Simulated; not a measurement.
# ClH₄O₂ScSi: a spread of methods and bases

How do the results and run time of ClH₄O₂ScSi respond when the settings are drawn wide?

Program: an electronic-structure code, Gaussian basis. Level of theory: the settings change from run to run. These are calculated values, not measurements.

## 1. The relaxed structure

The structure was relaxed beforehand with PBE0-D4 in a triple-zeta def2 set.

SMILES `[OH][Sc]([Cl])[O][SiH3]`, 9 atoms, charge 0, spin multiplicity 1.

Atoms are counted from 1 here; the program's logs count them from 0.

Bond lengths: O1–Sc2 1.843 Å, O1–H6 0.953 Å, Sc2–Cl3 2.317 Å, Sc2–O4 1.875 Å, O4–Si5 1.633 Å, Si5–H7 1.488 Å, Si5–H8 1.487 Å, Si5–H9 1.488 Å. Angles: Sc2–O1–H6 174.9°, O1–Sc2–Cl3 121.5°, O1–Sc2–O4 119.1°, Cl3–Sc2–O4 119.5°, Sc2–O4–Si5 177.4°, O4–Si5–H7 110.1°, O4–Si5–H8 110.5°, O4–Si5–H9 110.1°, H7–Si5–H8 108.7°, H7–Si5–H9 108.7°, H8–Si5–H9 108.8°.

## 2. wB97X/def2-TZVPD

Options: atoms shaken by 0.15 Å, high accuracy.

in.yaml reads:

```yaml
crystal:
  periodic: [false, false, false]
  atoms:
    - {symbol: O, position_ang: [2.323693, 1.551722, 0.888650]}
    - {symbol: Sc, position_ang: [1.726091, 0.067561, 0.469590]}
    - {symbol: Cl, position_ang: [2.877512, -2.014148, 0.592222]}
    - {symbol: O, position_ang: [-0.175831, -0.190730, 0.053917]}
    - {symbol: Si, position_ang: [-1.762410, -0.314702, -0.909744]}
    - {symbol: H, position_ang: [2.324811, 2.714450, 1.070774]}
    - {symbol: H, position_ang: [-2.103091, 0.126030, -1.644870]}
    - {symbol: H, position_ang: [-2.104128, -1.601153, -0.928123]}
    - {symbol: H, position_ang: [-2.474657, -0.031470, 0.592930]}
basis:
  gaussian: {orbitals: def2-TZVPD}
hamiltonian: {xc: {name: wB97X}}
accuracy: high
output: {forces: true}
```

Command:

```bash
> dft run in.yaml --threads 4 --pin off --events-out ev --progress --plain --max-ram 10444MiB
```

The log of the run:

```text
Functional definition: wB97X
  name "wB97X"
  cite "Chai & Head-Gordon, J. Chem. Phys. 128, 084106 (2008) doi:10.1063/1.2834918"
  cite "Becke, J. Chem. Phys. 107, 8554 (1997) doi:10.1063/1.475007"
  parameter omega = 0.3/bohr
  parameter cx = 0.157706
  parameter cx1 = 0.726479
  parameter cx2 = 1.04760
  parameter cx3 = -5.70635
  parameter cx4 = 13.2794
  parameter css1 = -4.33879
  parameter css2 = 18.2308
  parameter css3 = -31.7430
  parameter css4 = 17.2901
  parameter cos1 = 2.37031
  parameter cos2 = -11.3995
  parameter cos3 = 6.58405
  parameter cos4 = -3.78132
  # The coefficients of nought are those of the uniform gas.
  exchange = spin_sum(e_x_unif_sr(omega)*poly(b97_u_x, 1 - cx, cx1, cx2, cx3, cx4)) + cx*exact_x_sr(omega)
      + exact_x_lr(omega)
  correlation = spin_sum(e_c_pw_same_spin*poly(b97_u_same, 1, css1, css2, css3, css4))
      + integral(e_c_pw_opposite_spin*poly(b97_u_opposite, 1, cos1, cos2, cos3, cos4))
4171 factors; integrals over basis functions are off by at most 2.0e-8 eV
785 factors; integrals over basis functions are off by at most 1.6e-9 eV
mean field evaluation 1: about -45244.1824 eV, gradient 8.5e1 eV
mean field evaluation 2: about -45225.6295 eV, gradient 1.4e2 eV
mean field evaluation 4: about -45256.6083 eV, gradient 6.3e0 eV
mean field evaluation 8: about -45256.7416 eV, gradient 5.5e-1 eV
mean field evaluation 16: about -45256.7430 eV, gradient 8.0e-4 eV
mean field -45256.74302342 eV, -1663.1546299884 hartree, gradient 7.7e-8 eV, S^2 0.000000; 0 other end points of the search recorded, 0 dependent functions left out
the calculation of the forces begins
reference -45256.74301744 eV, -1663.1546297689 hartree; 36, 36 occupied and 217, 217 virtual orbitals, 4171 factors
Total energy: -45256.74301744 eV, -1663.1546297689 hartree
Atom 0 at     2.323693     1.551722     0.888650 Å, force     2.649216    12.888235     2.736864 eV/Å
Atom 1 at     1.726091     0.067561     0.469590 Å, force    -4.205570    -7.874972    -2.094009 eV/Å
Atom 2 at     2.877512    -2.014148     0.592222 Å, force     0.112310     0.366126     0.017908 eV/Å
Atom 3 at    -0.175831    -0.190730     0.053917 Å, force    -1.072145     0.494195    -3.144098 eV/Å
Atom 4 at    -1.762410    -0.314702    -0.909744 Å, force    16.909677   -16.880550    39.527878 eV/Å
Atom 5 at     2.324811     2.714450     1.070774 Å, force     0.130587    -5.865409    -0.843683 eV/Å
Atom 6 at    -2.103091     0.126030    -1.644870 Å, force   -14.059930    20.550762   -33.030626 eV/Å
Atom 7 at    -2.104128    -1.601153    -0.928123 Å, force    -0.503325    -3.909200    -0.739337 eV/Å
Atom 8 at    -2.474657    -0.031470     0.592930 Å, force     0.039179     0.230813    -2.430898 eV/Å
Dipole moment:    -0.075172     1.184381    -0.412443 e Å
```

It took 20 s on 4 threads of AMD EPYC 9R45, shared host; peak memory 2.6 GiB.

Largest force 46.188 eV/Å, dipole 6.03 D.

## 3. rPW86-PBE/aug-cc-pVDZ

Options: charge -1, multiplicity 2.

in.yaml reads:

```yaml
crystal:
  periodic: [false, false, false]
  atoms:
    - {symbol: O, position_ang: [2.164198, 1.582386, 0.826463]}
    - {symbol: Sc, position_ang: [1.526845, -0.103365, 0.439912]}
    - {symbol: Cl, position_ang: [2.877019, -1.977696, 0.621904]}
    - {symbol: O, position_ang: [-0.254169, -0.300169, -0.111993]}
    - {symbol: Si, position_ang: [-1.814166, -0.399711, -0.584639]}
    - {symbol: H, position_ang: [2.416736, 2.483338, 1.006924]}
    - {symbol: H, position_ang: [-2.050399, 0.483777, -1.758796]}
    - {symbol: H, position_ang: [-2.154755, -1.797108, -0.962643]}
    - {symbol: H, position_ang: [-2.711319, 0.028548, 0.522877]}
basis:
  gaussian: {orbitals: aug-cc-pVDZ}
total_charge: -1
magnetization: {spin_polarized: true, initial_magnetization: 1}
hamiltonian: {xc: {name: rPW86-PBE}}
output: {forces: true}
```

Same command.

The log of the run:

```text
Functional definition: rPW86-PBE
  name "rPW86-PBE"
  cite "Murray, Lee & Langreth, J. Chem. Theory Comput. 5, 2754 (2009) doi:10.1021/ct900365q"
  cite "Perdew, Burke & Ernzerhof, Phys. Rev. Lett. 77, 3865 (1996) doi:10.1103/PhysRevLett.77.3865"
  parent pbe
  exchange = rpw86_x
  correlation = pbe_c
1757 factors; their error is unknown
mean field evaluation 1: about -45297.0238 eV, gradient 5.1e1 eV
mean field evaluation 2: about -44947.7873 eV, gradient 1.9e2 eV
mean field evaluation 4: about -45303.4791 eV, gradient 3.3e1 eV
mean field evaluation 8: about -45308.1893 eV, gradient 4.7e-1 eV
mean field evaluation 16: about -45308.1382 eV, gradient 2.1e-3 eV
mean field evaluation 32: about -45305.9509 eV, gradient 9.5e0 eV
mean field -45308.13822648 eV, -1665.0433688638 hartree, gradient 1.2e-5 eV, S^2 0.750875; 10 other end points of the search recorded, 0 dependent functions left out
the calculation of the forces begins
reference -45308.13840787 eV, -1665.0433755301 hartree; 37, 36 occupied and 158, 159 virtual orbitals, 1757 factors
Total energy: -45308.13840787 eV, -1665.0433755301 hartree
Atom 0 at     2.164198     1.582386     0.826463 Å, force     0.510977     1.130651     0.284242 eV/Å
Atom 1 at     1.526845    -0.103365     0.439912 Å, force     0.346353    -0.466463     0.045534 eV/Å
Atom 2 at     2.877019    -1.977696     0.621904 Å, force     0.717986    -0.989002     0.098293 eV/Å
Atom 3 at    -0.254169    -0.300169    -0.111993 Å, force    -0.455185    -0.134114    -0.150646 eV/Å
Atom 4 at    -1.814166    -0.399711    -0.584639 Å, force    -0.343680     0.020973    -0.098232 eV/Å
Atom 5 at     2.416736     2.483338     1.006924 Å, force     0.130241     0.519137     0.099530 eV/Å
Atom 6 at    -2.050399     0.483777    -1.758796 Å, force    -0.236400     0.221820    -0.370860 eV/Å
Atom 7 at    -2.154755    -1.797108    -0.962643 Å, force    -0.255587    -0.401328    -0.154316 eV/Å
Atom 8 at    -2.711319     0.028548     0.522877 Å, force    -0.414705     0.098327     0.246454 eV/Å
Dipole moment:    -0.497717     0.199785    -0.122078 e Å
```

It took 10 s on 4 threads of AMD EPYC 9R45, shared host; peak memory 0.72 GiB.

Largest force 1.273 eV/Å, ⟨S²⟩ 0.751.

## 4. wB97M-V/aug-cc-pVDZ

This run has multiplicity 3, atoms shaken by 0.15 Å, relativity set to scalar, the search for lower states set to full.

in.yaml reads:

```yaml
crystal:
  periodic: [false, false, false]
  atoms:
    - {symbol: O, position_ang: [2.177114, 1.580093, 0.810039]}
    - {symbol: Sc, position_ang: [1.276137, -0.329505, 0.455120]}
    - {symbol: Cl, position_ang: [2.969081, -1.857407, 0.556951]}
    - {symbol: O, position_ang: [-0.366728, -0.277451, -0.164457]}
    - {symbol: Si, position_ang: [-1.710709, -0.534837, -0.602273]}
    - {symbol: H, position_ang: [2.465549, 2.451086, 1.058141]}
    - {symbol: H, position_ang: [-2.297008, 0.523172, -1.805199]}
    - {symbol: H, position_ang: [-2.304519, -1.889560, -1.047738]}
    - {symbol: H, position_ang: [-2.942652, 0.006688, 0.511649]}
basis:
  gaussian: {orbitals: aug-cc-pVDZ}
magnetization: {spin_polarized: true, initial_magnetization: 2}
hamiltonian: {xc: {name: wB97M-V}, pseudopotentials: {relativity: scalar}}
scf: {lower_state_search: full}
```

Launched as before.

The log of the run:

```text
Functional definition: wB97M-V
  name "wB97M-V"
  cite "Mardirossian & Head-Gordon, J. Chem. Phys. 144, 214110 (2016) doi:10.1063/1.4952647"
  cite "Becke, J. Chem. Phys. 107, 8554 (1997) doi:10.1063/1.475007"
  cite "Vydrov & Van Voorhis, J. Chem. Phys. 133, 244103 (2010) doi:10.1063/1.3521275"
  # Of w^i u^j: cxij and so on, Table III.
  parameter omega = 0.3/bohr
  parameter cx = 0.15
  parameter cx01 = 1.007
  parameter cx10 = 0.259
  parameter css00 = 0.443
  parameter css04 = -1.437
  parameter css10 = -4.535
  parameter css20 = -3.390
  parameter css43 = 4.278
  parameter cos00 = 1.000
  parameter cos10 = 1.358
  parameter cos20 = 2.924
  parameter cos21 = -8.812
  parameter cos60 = -1.390
  parameter cos61 = 9.142
  parameter b = 6.0
  parameter c = 0.01
  gx(w, u) = 1 - cx + cx01*u + cx10*w
  gss(w, u) = css00 + css04*u^4 + css10*w + css20*w^2 + css43*w^4*u^3
  gos(w, u) = cos00 + cos10*w + (cos20 + cos21*u)*w^2 + (cos60 + cos61*u)*w^6
  exchange = spin_sum(e_x_unif_sr(omega)*gx(b97_w, b97_u_x)) + cx*exact_x_sr(omega) + exact_x_lr(omega)
  correlation = spin_sum(e_c_pw_mod_same_spin*gss(b97_w, b97_u_same))
      + integral(e_c_pw_mod_opposite_spin*gos(b97_w_opposite, b97_u_opposite)) + vv10(b, c)
1804 factors; their error is unknown
713 factors; integrals over basis functions are off by at most 2.5e-5 eV
mean field evaluation 1: about -45375.4102 eV, gradient 5.8e1 eV
mean field evaluation 2: about -45315.6591 eV, gradient 1.1e2 eV
mean field evaluation 4: about -45388.3925 eV, gradient 8.8e0 eV
mean field evaluation 8: about -45389.0914 eV, gradient 4.6e-1 eV
mean field evaluation 16: about -45375.4123 eV, gradient 5.8e1 eV
mean field evaluation 32: about -45390.1602 eV, gradient 2.2e-5 eV
mean field evaluation 64: about -45381.1302 eV, gradient 4.4e1 eV
mean field evaluation 96: about -45390.0717 eV, gradient 2.3e-1 eV
mean field evaluation 128: about -45390.1598 eV, gradient 1.5e-1 eV
mean field evaluation 160: about -45389.6024 eV, gradient 8.2e0 eV
mean field evaluation 192: about -45347.8301 eV, gradient 8.2e1 eV
mean field evaluation 224: about -45389.7864 eV, gradient 9.7e-1 eV
mean field evaluation 256: about -45390.0647 eV, gradient 6.9e-2 eV
mean field evaluation 288: about -45390.0644 eV, gradient 6.2e-2 eV
mean field -45390.16019840 eV, -1668.0576207356 hartree, gradient 8.3e-6 eV, S^2 2.004726; 16 other end points of the search recorded, 0 dependent functions left out
reference -45390.16030956 eV, -1668.0576248208 hartree; 37, 35 occupied and 158, 160 virtual orbitals, 1804 factors
Total energy: -45390.16030956 eV, -1668.0576248208 hartree
Relativity: scalar
```

It took 79 s on 4 threads of AMD EPYC 9R45, shared host; peak memory 2.2 GiB.

⟨S²⟩ 2.005.

## 5. r2SCAN/aug-cc-pVDZ

Set apart from the defaults: coordinates scaled by 1.12, the search for lower states set to off.

in.yaml reads:

```yaml
crystal:
  periodic: [false, false, false]
  atoms:
    - {symbol: O, position_ang: [2.423902, 1.772272, 0.925638]}
    - {symbol: Sc, position_ang: [1.710067, -0.115769, 0.492702]}
    - {symbol: Cl, position_ang: [3.222262, -2.215020, 0.696532]}
    - {symbol: O, position_ang: [-0.284669, -0.336189, -0.125432]}
    - {symbol: Si, position_ang: [-2.031866, -0.447676, -0.654796]}
    - {symbol: H, position_ang: [2.706744, 2.781339, 1.127755]}
    - {symbol: H, position_ang: [-2.296447, 0.541830, -1.969851]}
    - {symbol: H, position_ang: [-2.413326, -2.012761, -1.078160]}
    - {symbol: H, position_ang: [-3.036678, 0.031973, 0.585622]}
basis:
  gaussian: {orbitals: aug-cc-pVDZ}
hamiltonian: {xc: {name: r2SCAN}}
scf: {lower_state_search: off}
```

Launched as before.

The log of the run:

```text
Functional definition: r2SCAN
  name "r2SCAN"
  cite "Furness, Kaplan, Ning, Perdew & Sun, J. Phys. Chem. Lett. 11, 8208 (2020) doi:10.1021/acs.jpclett.0c02405"
  cite "Furness, Kaplan, Ning, Perdew & Sun, J. Phys. Chem. Lett. 11, 9248 (2020) doi:10.1021/acs.jpclett.0c03077"
  parent r2scan
  parameter k0 = 0.174
  parameter k1 = 0.065
  parameter a1 = 4.9479
  exchange = r2scan_x(k0 = k0, k1 = k1, a1 = a1)
  correlation = r2scan_c
these checks for a lower state are left out or cut short: stability, starts, cluster_reference, orbital_swaps, neighbouring_geometries, increment
1757 factors; their error is unknown
mean field evaluation 1: about -45244.7589 eV, gradient 9.1e1 eV
mean field evaluation 2: about -44655.5742 eV, gradient 4.8e2 eV
mean field evaluation 4: about -45252.7395 eV, gradient 5.6e1 eV
mean field evaluation 8: about -45260.7407 eV, gradient 5.8e-1 eV
mean field evaluation 16: about -45260.6859 eV, gradient 2.5e-4 eV
mean field -45260.68586774 eV, -1663.2995268447 hartree, gradient 4.8e-6 eV, S^2 0.000000; 0 other end points of the search recorded, 0 dependent functions left out
reference -45260.68590029 eV, -1663.2995280409 hartree; 36, 36 occupied and 159, 159 virtual orbitals, 1757 factors
Total energy: -45260.68590029 eV, -1663.2995280409 hartree
Checks for a lower state left out: stability, starts, cluster_reference, orbital_swaps, neighbouring_geometries, increment
```

It took 1.1 s on 4 threads of AMD EPYC 9R45, shared host; peak memory 0.35 GiB.

## 6. B97/cc-pVTZ-DK

Options: atoms shaken by 0.15 Å, high accuracy, the search for lower states set to off.

in.yaml reads:

```yaml
crystal:
  periodic: [false, false, false]
  atoms:
    - {symbol: O, position_ang: [2.293510, 1.405871, 0.998952]}
    - {symbol: Sc, position_ang: [1.605082, -0.200620, 0.568357]}
    - {symbol: Cl, position_ang: [2.656553, -1.730908, 0.535866]}
    - {symbol: O, position_ang: [-0.312736, -0.591366, -0.105686]}
    - {symbol: Si, position_ang: [-1.962134, -0.583874, -0.465500]}
    - {symbol: H, position_ang: [2.248802, 2.593056, 0.786558]}
    - {symbol: H, position_ang: [-2.074252, 0.560980, -1.752004]}
    - {symbol: H, position_ang: [-2.414860, -1.637441, -0.812167]}
    - {symbol: H, position_ang: [-2.652976, 0.089006, 0.525433]}
basis:
  gaussian: {orbitals: cc-pVTZ-DK}
hamiltonian: {xc: {name: B97}}
accuracy: high
scf: {lower_state_search: off}
output: {forces: true}
```

Same command.

The log of the run:

```text
Functional definition: B97
  name "B97"
  cite "Becke, J. Chem. Phys. 107, 8554 (1997) doi:10.1063/1.475007"
  parameter cx = 0.1943
  parameter cx0 = 0.8094
  parameter cx1 = 0.5073
  parameter cx2 = 0.7481
  parameter css0 = 0.1737
  parameter css1 = 2.3487
  parameter css2 = -2.4868
  parameter cos0 = 0.9454
  parameter cos1 = 0.7471
  parameter cos2 = -4.5961
  exchange = spin_sum(e_x_unif_s*poly(b97_u_x, cx0, cx1, cx2)) + cx*exact_x
  correlation = spin_sum(e_c_pw_same_spin*poly(b97_u_same, css0, css1, css2))
      + integral(e_c_pw_opposite_spin*poly(b97_u_opposite, cos0, cos1, cos2))
these checks for a lower state are left out or cut short: stability, starts, cluster_reference, orbital_swaps, neighbouring_geometries, increment
4381 factors; integrals over basis functions are off by at most 2.1e-8 eV
mean field evaluation 1: about -45398.1926 eV, gradient 8.9e1 eV
mean field evaluation 2: about -45283.7576 eV, gradient 2.2e2 eV
mean field evaluation 4: about -45411.0653 eV, gradient 2.4e1 eV
mean field evaluation 8: about -45412.0928 eV, gradient 1.4e0 eV
mean field evaluation 16: about -45412.1924 eV, gradient 1.3e-4 eV
mean field -45412.19241554 eV, -1668.8672897814 hartree, gradient 4.9e-8 eV, S^2 0.000000; 0 other end points of the search recorded, 0 dependent functions left out
the calculation of the forces begins
reference -45412.19241937 eV, -1668.8672899223 hartree; 36, 36 occupied and 216, 216 virtual orbitals, 4381 factors
Total energy: -45412.19241937 eV, -1668.8672899223 hartree
Relativity: scalar
Atom 0 at     2.293510     1.405871     0.998952 Å, force     0.802171     7.912949    -0.684508 eV/Å
Atom 1 at     1.605082    -0.200620     0.568357 Å, force   -11.730076    10.020581    -1.003306 eV/Å
Atom 2 at     2.656553    -1.730908     0.535866 Å, force     8.886435   -12.367006    -0.156624 eV/Å
Atom 3 at    -0.312736    -0.591366    -0.105686 Å, force     0.162487    -0.001117     0.517197 eV/Å
Atom 4 at    -1.962134    -0.583874    -0.465500 Å, force     6.877080    10.235596    -0.469217 eV/Å
Atom 5 at     2.248802     2.593056     0.786558 Å, force     0.266433    -6.005597     1.186111 eV/Å
Atom 6 at    -2.074252     0.560980    -1.752004 Å, force    -0.104476    -1.696999     1.482534 eV/Å
Atom 7 at    -2.414860    -1.637441    -0.812167 Å, force    -3.778762    -8.861537    -2.750084 eV/Å
Atom 8 at    -2.652976     0.089006     0.525433 Å, force    -1.381293     0.763131     1.877896 eV/Å
Dipole moment:     0.312632     0.168540     0.250151 e Å
Checks for a lower state left out: stability, starts, cluster_reference, orbital_swaps, neighbouring_geometries, increment
```

It took 14 s on 4 threads of AMD EPYC 9R45, shared host; peak memory 1.9 GiB.

Largest force 15.460 eV/Å, dipole 2.09 D.

## 7. HSE06/def2-mTZVPP

Options: atoms shaken by 0.03 Å.

in.yaml reads:

```yaml
crystal:
  periodic: [false, false, false]
  atoms:
    - {symbol: O, position_ang: [2.152045, 1.584282, 0.813245]}
    - {symbol: Sc, position_ang: [1.483126, -0.091016, 0.418240]}
    - {symbol: Cl, position_ang: [2.843902, -1.916338, 0.623215]}
    - {symbol: O, position_ang: [-0.249191, -0.303134, -0.146747]}
    - {symbol: Si, position_ang: [-1.863025, -0.409825, -0.585771]}
    - {symbol: H, position_ang: [2.430842, 2.577032, 0.963787]}
    - {symbol: H, position_ang: [-2.044024, 0.472363, -1.764458]}
    - {symbol: H, position_ang: [-2.175335, -1.779902, -1.012436]}
    - {symbol: H, position_ang: [-2.716802, 0.032442, 0.512026]}
basis:
  gaussian: {orbitals: def2-mTZVPP}
hamiltonian: {xc: {name: HSE06}}
output: {forces: true}
```

The command is unchanged.

The log of the run:

```text
Functional definition: HSE06
  name "HSE06"
  cite "Heyd, Scuseria & Ernzerhof, J. Chem. Phys. 118, 8207 (2003) doi:10.1063/1.1564060"
  cite "Krukau, Vydrov, Izmaylov & Scuseria, J. Chem. Phys. 125, 224106 (2006) doi:10.1063/1.2404663"
  cite "Heyd & Scuseria, J. Chem. Phys. 120, 7274 (2004) doi:10.1063/1.1668634"
  cite "Ernzerhof & Perdew, J. Chem. Phys. 109, 3313 (1998) doi:10.1063/1.476928"
  cite "Perdew, Burke & Ernzerhof, Phys. Rev. Lett. 77, 3865 (1996) doi:10.1103/PhysRevLett.77.3865"
  parent pbe
  parameter a = 0.25
  parameter omega = 0.11/bohr
  # The whole range is PBE's own exchange, as in plane waves. The composition of these papers is wPBEh.
  exchange = pbe_x - a*pbe_x_sr(omega) + a*exact_x_sr(omega)
  correlation = pbe_c
1559 factors; integrals over basis functions are off by at most 1.3e-3 eV
126 factors; integrals over basis functions are off by at most 4.3e-7 eV
mean field evaluation 1: about -45237.5157 eV, gradient 8.7e1 eV
mean field evaluation 2: about -45044.7763 eV, gradient 3.3e2 eV
mean field evaluation 4: about -45249.3137 eV, gradient 1.9e1 eV
mean field evaluation 8: about -45250.1865 eV, gradient 1.9e0 eV
mean field evaluation 16: about -45250.1937 eV, gradient 2.3e-4 eV
mean field -45250.19366708 eV, -1662.9139455825 hartree, gradient 4.9e-5 eV, S^2 0.000000; 0 other end points of the search recorded, 0 dependent functions left out
the calculation of the forces begins
reference -45250.19371424 eV, -1662.9139473154 hartree; 36, 36 occupied and 119, 119 virtual orbitals, 1559 factors
Total energy: -45250.19371424 eV, -1662.9139473154 hartree
Atom 0 at     2.152045     1.584282     0.813245 Å, force     1.077384     3.737946     0.576562 eV/Å
Atom 1 at     1.483126    -0.091016     0.418240 Å, force     0.649793     0.427032     0.238046 eV/Å
Atom 2 at     2.843902    -1.916338     0.623215 Å, force     0.343267    -0.515764     0.048092 eV/Å
Atom 3 at    -0.249191    -0.303134    -0.146747 Å, force    -1.925685    -0.237926    -0.393286 eV/Å
Atom 4 at    -1.863025    -0.409825    -0.585771 Å, force     1.467052     0.289123    -0.362343 eV/Å
Atom 5 at     2.430842     2.577032     0.963787 Å, force    -1.039538    -3.541395    -0.542926 eV/Å
Atom 6 at    -2.044024     0.472363    -1.764458 Å, force    -0.151848     0.085807    -0.007233 eV/Å
Atom 7 at    -2.175335    -1.779902    -1.012436 Å, force    -0.128249    -0.317710     0.067387 eV/Å
Atom 8 at    -2.716802     0.032442     0.512026 Å, force    -0.292177     0.072887     0.375701 eV/Å
Dipole moment:    -0.296508     0.580162     0.007364 e Å
```

Wall time 1.4 s (4 threads of AMD EPYC 9R45, shared host); peak memory 0.48 GiB.

Largest force 3.933 eV/Å, dipole 3.13 D.

(Part 1 of 2 ends here.)
